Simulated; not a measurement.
# C₂H₉InN₂OSi: one molecule under many settings

Aim: run C₂H₉InN₂OSi under a spread of inputs, and see what each costs and gives.

The runs use an electronic-structure code, Gaussian basis; the settings change from run to run.

### 1 The relaxed structure

The structure was relaxed beforehand with PBE0-D4 in a triple-zeta def2 set. In takes a core potential in def2 sets; no spin-orbit term is included.

16 atoms, charge 0, spin multiplicity 1.

Atoms are counted from 1 here; the program's logs count them from 0.

Bond lengths: N1–C2 1.513 Å, N1–H8 1.016 Å, N1–H9 1.017 Å, C2–Si3 1.892 Å, C2–N4 1.435 Å, C2–H10 1.101 Å, Si3–H11 1.480 Å, Si3–H12 1.489 Å, Si3–H13 1.495 Å, N4–C5 1.467 Å, N4–In7 2.144 Å, C5–O6 1.414 Å, C5–H14 1.098 Å, C5–H15 1.104 Å, O6–In7 2.036 Å, In7–H16 1.688 Å. Angles: C2–N1–H8 113.7°, C2–N1–H9 110.6°, H8–N1–H9 107.7°, N1–C2–Si3 111.7°, N1–C2–N4 110.2°, N1–C2–H10 109.2°, Si3–C2–N4 104.7°, Si3–C2–H10 109.6°, N4–C2–H10 111.4°, C2–Si3–H11 109.7°, C2–Si3–H12 107.8°, C2–Si3–H13 111.4°, H11–Si3–H12 110.9°, H11–Si3–H13 109.3°, H12–Si3–H13 107.6°, C2–N4–C5 113.9°, C2–N4–In7 97.0°, C5–N4–In7 87.7° and more.

### 2 rPW86-PBE/ANO-RCC-VTZP

Options: D3(BJ) with three-body dispersion.

The input, in.yaml:

```yaml
crystal:
  periodic: [false, false, false]
  atoms:
    - {symbol: N, position_ang: [0.126292, 0.687976, 1.256141]}
    - {symbol: C, position_ang: [0.683625, 0.192723, -0.060179]}
    - {symbol: Si, position_ang: [1.736628, -1.362679, 0.166048]}
    - {symbol: N, position_ang: [-0.383089, -0.214041, -0.929406]}
    - {symbol: C, position_ang: [-1.160027, 0.902302, -1.478682]}
    - {symbol: O, position_ang: [-2.246261, 1.193752, -0.621940]}
    - {symbol: In, position_ang: [-1.890466, -0.408475, 0.582699]}
    - {symbol: H, position_ang: [0.762615, 0.571643, 2.039085]}
    - {symbol: H, position_ang: [-0.110825, 1.674949, 1.195174]}
    - {symbol: H, position_ang: [1.292621, 0.987420, -0.517445]}
    - {symbol: H, position_ang: [2.411200, -1.699316, -1.107855]}
    - {symbol: H, position_ang: [0.833188, -2.465104, 0.597257]}
    - {symbol: H, position_ang: [2.764036, -1.175484, 1.236168]}
    - {symbol: H, position_ang: [-1.536044, 0.621218, -2.471657]}
    - {symbol: H, position_ang: [-0.510913, 1.787368, -1.602013]}
    - {symbol: H, position_ang: [-2.772581, -1.294242, 1.716598]}
basis:
  gaussian: {orbitals: ANO-RCC-VTZP}
hamiltonian: {xc: {name: rPW86-PBE}, dispersion: d3bjatm}
output: {forces: true}
```

On the command line:

```console
dft run in.yaml --threads 2 --pin off --events-out ev --progress --plain --max-ram 20480MiB --backend cuda --devices 0, --max-vram 18GiB
```

Output:

```text
Functional definition: rPW86-PBE
  name "rPW86-PBE"
  cite "Murray, Lee & Langreth, J. Chem. Theory Comput. 5, 2754 (2009) doi:10.1021/ct900365q"
  cite "Perdew, Burke & Ernzerhof, Phys. Rev. Lett. 77, 3865 (1996) doi:10.1103/PhysRevLett.77.3865"
  parent pbe
  exchange = rpw86_x
  correlation = pbe_c
2586 factors; their error is unknown
mean field evaluation 1: about -175216.3402 eV, gradient 1.1e2 eV
mean field evaluation 2: about -174880.2033 eV, gradient 3.3e2 eV
mean field evaluation 4: about -175236.1097 eV, gradient 4.7e1 eV
mean field evaluation 8: about -175240.1605 eV, gradient 1.3e0 eV
mean field evaluation 16: about -175240.0917 eV, gradient 2.9e-3 eV
mean field -175240.09170170 eV, -6439.9545880370 hartree, gradient 2.9e-5 eV, S^2 0.000000; 0 other end points of the search recorded, 0 dependent functions left out
the calculation of the forces begins
reference -175240.09192451 eV, -6439.9545962253 hartree; 53, 53 occupied and 325, 325 virtual orbitals, 2586 factors
Total energy: -175240.55997439 eV, -6439.9717967411 hartree
Relativity: scalar
Atom 0 at     0.126292     0.687976     1.256141 Å, force    -0.066951     0.151032     0.444849 eV/Å
Atom 1 at     0.683625     0.192723    -0.060179 Å, force     0.470361     0.014629    -0.270186 eV/Å
Atom 2 at     1.736628    -1.362679     0.166048 Å, force     0.200942    -0.218414     0.042083 eV/Å
Atom 3 at    -0.383089    -0.214041    -0.929406 Å, force     0.322529    -0.330713    -0.495139 eV/Å
Atom 4 at    -1.160027     0.902302    -1.478682 Å, force     0.341095     0.193065    -0.749495 eV/Å
Atom 5 at    -2.246261     1.193752    -0.621940 Å, force    -0.807397     0.727407     0.065539 eV/Å
Atom 6 at    -1.890466    -0.408475     0.582699 Å, force    -0.526156    -0.718256     0.680929 eV/Å
Atom 7 at     0.762615     0.571643     2.039085 Å, force     0.162404    -0.009758     0.220098 eV/Å
Atom 8 at    -0.110825     1.674949     1.195174 Å, force    -0.053980     0.235764     0.032627 eV/Å
Atom 9 at     1.292621     0.987420    -0.517445 Å, force     0.040126     0.054753    -0.045224 eV/Å
Atom 10 at     2.411200    -1.699316    -1.107855 Å, force     0.032159    -0.016806    -0.055486 eV/Å
Atom 11 at     0.833188    -2.465104     0.597257 Å, force    -0.038500    -0.044245     0.013082 eV/Å
Atom 12 at     2.764036    -1.175484     1.236168 Å, force     0.054985     0.002507     0.053530 eV/Å
Atom 13 at    -1.536044     0.621218    -2.471657 Å, force    -0.047125    -0.007094    -0.093082 eV/Å
Atom 14 at    -0.510913     1.787368    -1.602013 Å, force     0.056293     0.081299    -0.025909 eV/Å
Atom 15 at    -2.772581    -1.294242     1.716598 Å, force    -0.140787    -0.115170     0.181783 eV/Å
Dipole moment:     0.381266     0.000590     0.606830 e Å
```

It took 14 s on 1 × H100 (card shared with other runs) with 2 threads of AMD EPYC 7R13, shared host; peak host memory 1.4 GiB.

Largest force 1.121 eV/Å, dipole 3.44 D.

### 3 SPW92/def2-TZVPD

Options: charge +1, multiplicity 2, a point charge of 2.00 e beside it, high accuracy, the search for lower states set to light.

in.yaml, as its differences from that of step 2:

```diff
@@ -20,4 +20,7 @@
 basis:
-  gaussian: {orbitals: ANO-RCC-VTZP}
-hamiltonian: {xc: {name: rPW86-PBE}, dispersion: d3bjatm}
-output: {forces: true}
+  gaussian: {orbitals: def2-TZVPD, point_charges: [{charge: 2.00, position_ang: [7.592, 0.956, 0.075]}]}
+total_charge: 1
+magnetization: {spin_polarized: true, initial_magnetization: 1}
+hamiltonian: {xc: {name: SPW92}}
+accuracy: high
+scf: {lower_state_search: light}
```

The command is unchanged.

Output:

```text
Functional definition: SPW92
  name "SPW92"
  cite "Dirac, Proc. Camb. Phil. Soc. 26, 376 (1930) doi:10.1017/S0305004100016108"
  cite "Slater, Phys. Rev. 81, 385 (1951) doi:10.1103/PhysRev.81.385"
  cite "Perdew & Wang, Phys. Rev. B 45, 13244 (1992) doi:10.1103/PhysRevB.45.13244"
  exchange = slater_x
  correlation = pw_c
6404 factors; integrals over basis functions are off by at most 4.0e-9 eV
mean field evaluation 1: about -20144.7288 eV, gradient 9.8e1 eV
mean field evaluation 2: about -19456.0255 eV, gradient 3.2e2 eV
mean field evaluation 4: about -20124.7383 eV, gradient 1.1e2 eV
mean field evaluation 8: about -20190.6260 eV, gradient 7.6e0 eV
mean field evaluation 16: about -20190.9444 eV, gradient 1.2e-2 eV
mean field evaluation 32: about -20190.9444 eV, gradient 5.6e-8 eV
mean field -20190.94441307 eV, -742.0035212665 hartree, gradient 5.6e-8 eV, S^2 0.752791; 5 other end points of the search recorded, 0 dependent functions left out
reference -20190.94442018 eV, -742.0035215281 hartree; 39, 38 occupied and 329, 330 virtual orbitals, 6404 factors
Total energy: -20190.94442018 eV, -742.0035215281 hartree
```

Run time: 23 s. Hardware: 1 × H100 (card shared with other runs) with 2 threads of AMD EPYC 7R13, shared host; peak host memory 1.6 GiB.

⟨S²⟩ 0.753.

### 4 RPA/x2c-TZVPPall

This run has a point charge of -1.00 e beside it, correlated electrons set to all.

in.yaml, as its differences from that of step 3:

```diff
@@ -20,7 +20,4 @@
 basis:
-  gaussian: {orbitals: def2-TZVPD, point_charges: [{charge: 2.00, position_ang: [7.592, 0.956, 0.075]}]}
-total_charge: 1
-magnetization: {spin_polarized: true, initial_magnetization: 1}
-hamiltonian: {xc: {name: SPW92}}
-accuracy: high
-scf: {lower_state_search: light}
+  gaussian: {orbitals: x2c-TZVPPall, point_charges: [{charge: -1.00, position_ang: [6.849, -0.101, 0.745]}]}
+hamiltonian: {xc: {name: HF}}
+correlation: {method: rpa, electrons: all}
```

Same command.

Output:

```text
Functional definition: HF
  name "HF"
  cite "Fock, Z. Phys. 61, 126 (1930) doi:10.1007/BF01340294"
  parent pbe
  exchange = exact_x
  correlation = 0
2503 factors; integrals over basis functions are off by at most 9.3e-4 eV
mean field evaluation 1: about -175038.7767 eV, gradient 5.6e1 eV
mean field evaluation 2: about -175039.0745 eV, gradient 5.6e1 eV
mean field evaluation 4: about -175046.5101 eV, gradient 6.0e0 eV
mean field evaluation 8: about -175046.6500 eV, gradient 5.4e-1 eV
mean field evaluation 16: about -175046.6523 eV, gradient 1.6e-6 eV
mean field -175046.65226678 eV, -6432.8458199218 hartree, gradient 1.6e-6 eV, S^2 0.000000; 0 other end points of the search recorded, 0 dependent functions left out
reference -175046.65226678 eV, -6432.8458199218 hartree; 53, 53 occupied and 330, 330 virtual orbitals, 2503 factors
Total energy: -175104.62580821 eV, -6434.9763082735 hartree
Relativity: scalar
```

It took 7.5 s on 1 × H100 (card shared with other runs) with 2 threads of AMD EPYC 7R13, shared host; peak host memory 1.9 GiB.

### 5 SVWN5/def2-mTZVP

Set apart from the defaults: charge +1, multiplicity 2, atoms shaken by 0.08 Å.

The input, in.yaml:

```yaml
crystal:
  periodic: [false, false, false]
  atoms:
    - {symbol: N, position_ang: [0.203929, 0.563174, 1.180984]}
    - {symbol: C, position_ang: [0.688808, 0.192244, -0.097729]}
    - {symbol: Si, position_ang: [1.760636, -1.390331, 0.086966]}
    - {symbol: N, position_ang: [-0.415728, -0.125985, -0.863015]}
    - {symbol: C, position_ang: [-1.079153, 0.944405, -1.359729]}
    - {symbol: O, position_ang: [-2.344604, 1.211648, -0.567816]}
    - {symbol: In, position_ang: [-1.924235, -0.381326, 0.677244]}
    - {symbol: H, position_ang: [0.675461, 0.430876, 1.939340]}
    - {symbol: H, position_ang: [-0.155776, 1.605991, 1.116175]}
    - {symbol: H, position_ang: [1.396094, 1.128655, -0.503949]}
    - {symbol: H, position_ang: [2.479947, -1.617251, -1.086064]}
    - {symbol: H, position_ang: [0.769400, -2.376002, 0.603951]}
    - {symbol: H, position_ang: [2.817494, -1.101107, 1.316206]}
    - {symbol: H, position_ang: [-1.634849, 0.801762, -2.499288]}
    - {symbol: H, position_ang: [-0.525362, 1.890441, -1.635001]}
    - {symbol: H, position_ang: [-2.757240, -1.339240, 1.721225]}
basis:
  gaussian: {orbitals: def2-mTZVP}
total_charge: 1
magnetization: {spin_polarized: true, initial_magnetization: 1}
hamiltonian: {xc: {name: SVWN5}}
```

On the command line:

```console
dft run in.yaml --threads 2 --pin off --events-out ev --progress --plain --max-ram 20480MiB --backend cpu
```

Output:

```text
Functional definition: SVWN5
  name "SVWN5"
  cite "Dirac, Proc. Camb. Phil. Soc. 26, 376 (1930) doi:10.1017/S0305004100016108"
  cite "Slater, Phys. Rev. 81, 385 (1951) doi:10.1103/PhysRev.81.385"
  cite "Vosko, Wilk & Nusair, Can. J. Phys. 58, 1200 (1980) doi:10.1139/p80-159"
  exchange = slater_x
  correlation = vwn5_c
1770 factors; their error is unknown
mean field evaluation 1: about -20143.6782 eV, gradient 1.0e2 eV
mean field evaluation 2: about -19393.1964 eV, gradient 2.9e2 eV
mean field evaluation 4: about -20033.9361 eV, gradient 1.4e2 eV
mean field evaluation 8: about -20192.2850 eV, gradient 7.0e0 eV
mean field evaluation 16: about -20192.5291 eV, gradient 3.4e-2 eV
mean field evaluation 32: about -20192.3682 eV, gradient 3.9e0 eV
mean field -20192.52910202 eV, -742.0617575115 hartree, gradient 4.0e-5 eV, S^2 0.752801; 3 other end points of the search recorded, 0 dependent functions left out
reference -20192.52916030 eV, -742.0617596533 hartree; 39, 38 occupied and 146, 147 virtual orbitals, 1770 factors
Total energy: -20192.52916030 eV, -742.0617596533 hartree
```

Wall time 5.5 s (2 threads of AMD EPYC 7R13, shared host).

⟨S²⟩ 0.753.

### 6 PBEsol/def2-TZVP

This run has D3(BJ) dispersion.

The input, in.yaml:

```yaml
crystal:
  periodic: [false, false, false]
  atoms:
    - {symbol: N, position_ang: [0.126292, 0.687976, 1.256141]}
    - {symbol: C, position_ang: [0.683625, 0.192723, -0.060179]}
    - {symbol: Si, position_ang: [1.736628, -1.362679, 0.166048]}
    - {symbol: N, position_ang: [-0.383089, -0.214041, -0.929406]}
    - {symbol: C, position_ang: [-1.160027, 0.902302, -1.478682]}
    - {symbol: O, position_ang: [-2.246261, 1.193752, -0.621940]}
    - {symbol: In, position_ang: [-1.890466, -0.408475, 0.582699]}
    - {symbol: H, position_ang: [0.762615, 0.571643, 2.039085]}
    - {symbol: H, position_ang: [-0.110825, 1.674949, 1.195174]}
    - {symbol: H, position_ang: [1.292621, 0.987420, -0.517445]}
    - {symbol: H, position_ang: [2.411200, -1.699316, -1.107855]}
    - {symbol: H, position_ang: [0.833188, -2.465104, 0.597257]}
    - {symbol: H, position_ang: [2.764036, -1.175484, 1.236168]}
    - {symbol: H, position_ang: [-1.536044, 0.621218, -2.471657]}
    - {symbol: H, position_ang: [-0.510913, 1.787368, -1.602013]}
    - {symbol: H, position_ang: [-2.772581, -1.294242, 1.716598]}
basis:
  gaussian: {orbitals: def2-TZVP}
hamiltonian: {xc: {name: PBEsol}, dispersion: d3bj}
output: {forces: true}
```

On the command line:

```console
dft run in.yaml --threads 2 --pin off --events-out ev --progress --plain --max-ram 20480MiB --backend cuda --devices 0, --max-vram 18GiB
```

Output:

```text
Functional definition: PBEsol
  name "PBEsol"
  cite "Perdew et al., Phys. Rev. Lett. 100, 136406 (2008) doi:10.1103/PhysRevLett.100.136406"
  cite "Perdew, Burke & Ernzerhof, Phys. Rev. Lett. 77, 3865 (1996) doi:10.1103/PhysRevLett.77.3865"
  parent pbesol
  exchange = pbesol_x
  correlation = pbesol_c
1857 factors; their error is unknown
mean field evaluation 1: about -20218.8725 eV, gradient 1.0e2 eV
mean field evaluation 2: about -19913.5366 eV, gradient 3.1e2 eV
mean field evaluation 4: about -20237.2443 eV, gradient 4.3e1 eV
mean field evaluation 8: about -20240.7358 eV, gradient 8.9e-1 eV
mean field evaluation 16: about -20240.6956 eV, gradient 3.7e-3 eV
mean field -20240.69558023 eV, -743.8318429372 hartree, gradient 2.6e-5 eV, S^2 0.000000; 0 other end points of the search recorded, 0 dependent functions left out
the calculation of the forces begins
reference -20240.69565017 eV, -743.8318455076 hartree; 39, 39 occupied and 257, 257 virtual orbitals, 1857 factors
Total energy: -20240.89750466 eV, -743.8392635233 hartree
Atom 0 at     0.126292     0.687976     1.256141 Å, force    -0.178515    -0.326824    -0.206408 eV/Å
Atom 1 at     0.683625     0.192723    -0.060179 Å, force    -0.170880    -0.224227     0.084391 eV/Å
Atom 2 at     1.736628    -1.362679     0.166048 Å, force    -0.067677     0.104476     0.006955 eV/Å
Atom 3 at    -0.383089    -0.214041    -0.929406 Å, force     0.176966    -0.064132    -0.165302 eV/Å
Atom 4 at    -1.160027     0.902302    -1.478682 Å, force     0.027319    -0.202046     0.166905 eV/Å
Atom 5 at    -2.246261     1.193752    -0.621940 Å, force    -0.297277     0.220974     0.066666 eV/Å
Atom 6 at    -1.890466    -0.408475     0.582699 Å, force    -0.037310    -0.156864     0.165931 eV/Å
Atom 7 at     0.762615     0.571643     2.039085 Å, force     0.327359    -0.091250     0.419105 eV/Å
Atom 8 at    -0.110825     1.674949     1.195174 Å, force    -0.162983     0.482896    -0.039012 eV/Å
Atom 9 at     1.292621     0.987420    -0.517445 Å, force     0.197813     0.250720    -0.182176 eV/Å
Atom 10 at     2.411200    -1.699316    -1.107855 Å, force     0.096385    -0.041724    -0.189313 eV/Å
Atom 11 at     0.833188    -2.465104     0.597257 Å, force    -0.141898    -0.143283     0.053834 eV/Å
Atom 12 at     2.764036    -1.175484     1.236168 Å, force     0.150383     0.017093     0.151286 eV/Å
Atom 13 at    -1.536044     0.621218    -2.471657 Å, force    -0.136065    -0.090689    -0.345710 eV/Å
Atom 14 at    -0.510913     1.787368    -1.602013 Å, force     0.253635     0.283067    -0.033840 eV/Å
Atom 15 at    -2.772581    -1.294242     1.716598 Å, force    -0.037256    -0.018187     0.046688 eV/Å
Dipole moment:     0.365458     0.037754     0.606693 e Å
```

It took 6.5 s on 1 × H100 (card shared with other runs) with 2 threads of AMD EPYC 7R13, shared host; peak host memory 0.85 GiB.

Largest force 0.540 eV/Å, dipole 3.41 D.

[end of part 1 of 2]
